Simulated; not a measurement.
**ThTe: response to a displaced atom**

Aim: deform ThTe (atom 1 (Th) moved by (0.046, 0.046, 0.046) Å) and compute stress, forces and field gradients with LAPW, PAW and all-electron datasets made for the crystal.

Program: an electronic-structure code. Level of theory: DFT PBE, scalar-relativistic. These are calculated values, not measurements.

### 1 The structure to begin with

The structure is cubic, space group Pm-3m (No. 221). Conventional cell: a = 3.827 Å, b = 3.827 Å, c = 3.827 Å, α = 90.00°, β = 90.00°, γ = 90.00°. Around Th (site symmetry m-3m) lie 8 Te at 3.31 Å. Te (site symmetry m-3m) has 8 Th at 3.31 Å as nearest neighbours.

As a file:

```
CELL_PARAMETERS angstrom
3.82700 0.00000 0.00000
0.00000 3.82700 0.00000
0.00000 0.00000 3.82700
ATOMIC_POSITIONS crystal
Th 0.00000 0.00000 0.00000
Te 0.50000 0.50000 0.50000
```

Atoms are numbered in the order of the input: Th1, Te2.

### 2 After the deformation

Space group Pm-3m before, R3m after.

### 3 All-electron LAPW

The input, input.yaml:

```yaml
crystal:
  lattice:
    - [3.827, 0.0, 0.0]
    - [0.0, 3.827, 0.0]
    - [0.0, 0.0, 3.827]
  atoms:
    - { symbol: Th, position: [0.0120689835, 0.0120689835, 0.0120689835] }
    - { symbol: Te, position: [0.5, 0.5, 0.5] }
kpoints:
  mp_grid: { grid: [10, 10, 10] }
scf:
  occupations: { method: fermi_dirac, width: 0.05 }
hamiltonian:
  xc: pbe
  pseudopotentials: { kind: all_electron, lapw: { basis_error: 0.00025 } }
output:
  forces: true
  stress: true
  eigenvalues: true
```

The program printed, cut to the lines that bear on the results:

```text
LAPW: plane waves up to 7.128 Å⁻¹, error target 2.5e-4 eV per atom; small_component_spin mean_spin; Te in spheres of 1.628 Å, 24 of its electrons in bands, Dirac shells []; Th in spheres of 1.606 Å, 30 of its electrons in bands, Dirac shells []
[...]
Pseudopotentials: kind: all_electron
Pseudopotential: Th, LAPW, valence charge 30, Koelling and Harmon's equation, gaussian nucleus
Pseudopotential: Te, LAPW, valence charge 24, Koelling and Harmon's equation, gaussian nucleus
Functional definition: PBE
[...]
Crystal: 2 atoms, lattice volume = 56.050 Å³
Basis set: ecut = 193.5775515780444 eV, 341 PW (Γ), exchange–correlation at level 2
Bands: 33, of which v1, the nominal top of the filled ones, is band 27 counted from 1 (26 counted from 0)
Symmetry: 6 space group operations
Space group: R3m (ITA 160), of the structure as read, at distance tolerance 3.8e-5 Å
k-points: 116 of 1000 (time reversal used)
[...]
SCF iter   1: F=—  HF=-904189.396836 eV  |F-HF|=—  |Δ(HF+E_count)|=         —  Δρ=1.08e-2  dr2=1.01e-1  ethr=1.86e-4  ⟨swp⟩=2.8  Hψ=25773  notcnv=0
[...]
the basis was enlarged: its passes take 684.2 KiB over the memory plan, 1 of 1 planned eigensolver slots
[...]
SCF iter  10: F=-904189.335412 eV  HF=-904189.335412 eV  |F-HF|=8.01e-8  |Δ(HF+E_count)|=   8.81e-8  Δρ=8.06e-6  dr2=7.69e-8  ethr=3.42e-10  ⟨swp⟩=2.7  Hψ=11737  notcnv=0
[...]
SCF converged after 10 iterations
Free energy (F): -904189.335412 eV
[...]
E sigma→0 (E₀):  -904189.332462 eV
Entropy (-TS):   -0.005901 eV (-2.950 meV/atom)
Fermi energy:    20.038714 eV
[...]
--- Forces (eV/Å), atoms counted from 1 ---
  atom   1  Th    -0.20854243    -0.20854243    -0.20854243
  atom   2  Te     0.20855124     0.20855124     0.20855124
[...]
--- Stress (GPa, compression-positive) ---
        1.881545       0.152801       0.152801
        0.152801       1.881545       0.152801
        0.152801       0.152801       1.881545
  P = ⅓ Tr σ = 1.8815 GPa (18.815 kbar)
--- Band table (eV; the first three rows and the last of 116) ---
[...]
```

Wall time 28 s (1 thread, shared host).

Read from it: pressure 1.88 GPa; no gap; largest force 0.361 eV/Å.

### 4 PAW on the default files

Changes to input.yaml since step 3:

```diff
@@ -14,3 +14,3 @@
   xc: pbe
-  pseudopotentials: { kind: all_electron, lapw: { basis_error: 0.00025 } }
+  pseudopotentials: { kind: paw }
 output:
@@ -19 +19,2 @@
   eigenvalues: true
+  efg: { contact_densities: true }
```

The program printed, cut to the lines that bear on the results:

```text
Te, Th: output.efg is read without spin–orbit coupling, which moves field gradients at and beside such atoms by some per cent and up to a factor of two; PAW files take it under magnetization.noncollinear and magnetization.spin_orbit
[...]
Pseudopotentials: kind: paw
Pseudopotential: Th, paw, valence charge 12, recommended cutoff 420 eV (normal)
Pseudopotential: Te, paw, valence charge 16, recommended cutoff 420 eV (normal)
[... 1 set-up line as earlier in the session ...]
[...]
Crystal: 2 atoms, lattice volume = 56.050 Å³
Basis set: ecut = 420 eV, 1045 PW (Γ), exchange–correlation on 54×54×54 points (8 copies of the dense FFT grid, shifted against one another)
Bands: 18, of which v1, the nominal top of the filled ones, is band 14 counted from 1 (13 counted from 0)
[... 2 set-up lines as earlier in the session ...]
[...]
  atom   1  Th    -0.20828287    -0.20828287    -0.20828287
  atom   2  Te     0.20828748     0.20828748     0.20828748
[...]
--- Stress (GPa, compression-positive) ---
        1.827176       0.152720       0.152720
        0.152720       1.827176       0.152720
        0.152720       0.152720       1.827176
  P = ⅓ Tr σ = 1.8272 GPa (18.272 kbar)
--- PAW observables at the nuclei: V_zz in 10²¹ V/m², potentials from the cell's mean, atoms counted from 1 ---
  atom   1  Th V_zz =    -0.354878   η = 0.0000   by run symmetry: allowed
            electrostatic potential = -20420.547276 V   contact ρ = 31074704.621135 e/Å³
  atom   2  Te V_zz =    -0.230256   η = 0.0000   by run symmetry: allowed
            electrostatic potential = -8656.148729 V   contact ρ = 1468703.180675 e/Å³
--- Band table (eV; the first three rows and the last of 116) ---
  k-point 0: bands = ["-24.4089", "-21.8442", "-21.8439", "-21.8439", "-21.8397", "-21.8397", "-2.0786", "-2.0746", "-2.0746", "2.5471", "13.4404", "13.4404", "13.6907", "13.8504", "13.8504", "17.0316", "17.0316", "17.0323"]
[...]
```

It took 6.2 s on 1 thread, shared host.

Read from it: pressure 1.83 GPa; no gap; largest force 0.361 eV/Å; Vzz Th1 -0.35 (η = 0.00), Te2 -0.23 (η = 0.00) (10²¹ V/m²).

### 5 All-electron PAW on datasets made for the crystal

Changes to input.yaml since step 4:

```diff
@@ -14,3 +14,3 @@
   xc: pbe
-  pseudopotentials: { kind: paw }
+  pseudopotentials: { kind: all_electron, datasets: crystal }
 output:
```

The program printed, cut to the lines that bear on the results:

```text
[...]
band count auto-derived: 27 (N_el = 28.0; filled up to band 14; 18 by the electrons, moments and atoms)
Te, Th: output.efg is read without spin–orbit coupling, which moves field gradients at and beside such atoms by some per cent and up to a factor of two; PAW files take it under magnetization.noncollinear and magnetization.spin_orbit
[...]
[... 1 set-up line as earlier in the session ...]
Pseudopotential: Th, paw, valence charge 12, recommended cutoff 280 eV (normal), Koelling and Harmon's equation, gaussian nucleus
Pseudopotential: Te, paw, valence charge 16, recommended cutoff 280 eV (normal), Koelling and Harmon's equation, gaussian nucleus
[... 1 set-up line as earlier in the session ...]
[...]
Crystal: 2 atoms, lattice volume = 56.050 Å³
Basis set: ecut = 280 eV, 619 PW (Γ), exchange–correlation on 48×48×48 points (8 copies of the dense FFT grid, shifted against one another)
[...]
Fermi energy:    20.038580 eV
[...]
  The terms above E_closure are by the made datasets' own strengths, without shells solved beside the bands.
--- Forces (eV/Å), atoms counted from 1 ---
  atom   1  Th    -0.20845238    -0.20845238    -0.20845238
  atom   2  Te     0.20844016     0.20844016     0.20844016
[...]
--- Stress (GPa, compression-positive) ---
        1.880336       0.152795       0.152795
        0.152795       1.880336       0.152795
        0.152795       0.152795       1.880336
  P = ⅓ Tr σ = 1.8803 GPa (18.803 kbar)
--- PAW observables at the nuclei: V_zz in 10²¹ V/m², potentials from the cell's mean, atoms counted from 1 ---
  atom   1  Th V_zz =    -0.363562   η = 0.0000   by run symmetry: allowed
            electrostatic potential = -20420.777348 V   contact ρ = 31047167.015794 e/Å³
  atom   2  Te V_zz =    -0.223623   η = 0.0000   by run symmetry: allowed
            electrostatic potential = -8656.114802 V   contact ρ = 1468544.306921 e/Å³
--- Band table (eV; the first three rows and the last of 116) ---
[... band rows left out ...]
[...]
```

Wall time 23 s (1 thread, shared host).

Read from it: pressure 1.88 GPa; no gap; largest force 0.361 eV/Å; Vzz Th1 -0.36 (η = 0.00), Te2 -0.22 (η = 0.00) (10²¹ V/m²).

### 6 Side by side

Stress (GPa, compression positive):

```csv
method,xx,yy,zz,yz,xz,xy
LAPW,1.88,1.88,1.88,0.15,0.15,0.15
PAW,1.83,1.83,1.83,0.15,0.15,0.15
crystal datasets,1.88,1.88,1.88,0.15,0.15,0.15
```

Forces (eV/Å):

```csv
atom,LAPW x,LAPW y,LAPW z,PAW x,PAW y,PAW z,crystal datasets x,crystal datasets y,crystal datasets z
Th1,-0.209,-0.209,-0.209,-0.208,-0.208,-0.208,-0.208,-0.208,-0.208
Te2,0.209,0.209,0.209,0.208,0.208,0.208,0.208,0.208,0.208
```

| method | pressure (GPa) | largest force (eV/Å) | Vzz Th1 (10²¹ V/m²) | Vzz Te2 (10²¹ V/m²) | SCF cycles, all passes | time |
| --- | --- | --- | --- | --- | --- | --- |
| LAPW | 1.88 | 0.361 | – | – | 10 | 28 s |
| PAW | 1.83 | 0.361 | -0.35 | -0.23 | 7 | 6.2 s |
| crystal datasets | 1.88 | 0.361 | -0.36 | -0.22 | 10 | 23 s |

### 7 Outcome

```
                                 quantity                                           value
                                 pressure  LAPW 1.88, PAW 1.83, crystal datasets 1.88 GPa
largest shear or deviatoric stress (LAPW)                                        0.15 GPa
              force on Th1 along the move                                     -0.361 eV/Å
```

In words: Th1 feels a force against its move, a stiffness of 4.52 eV/Å² with all periodic images moving together. No run of the undeformed cell stands beside it, so the pressure holds what the given cell had before the change. PAW: stress within 0.05 GPa of LAPW, forces within 1 meV/Å. Crystal datasets: stress within 0.01 GPa of LAPW, forces within 1 meV/Å. Spin-orbit coupling is left out, though the cell holds Th; in elements this heavy it can shift bands and gaps by tenths of an eV.
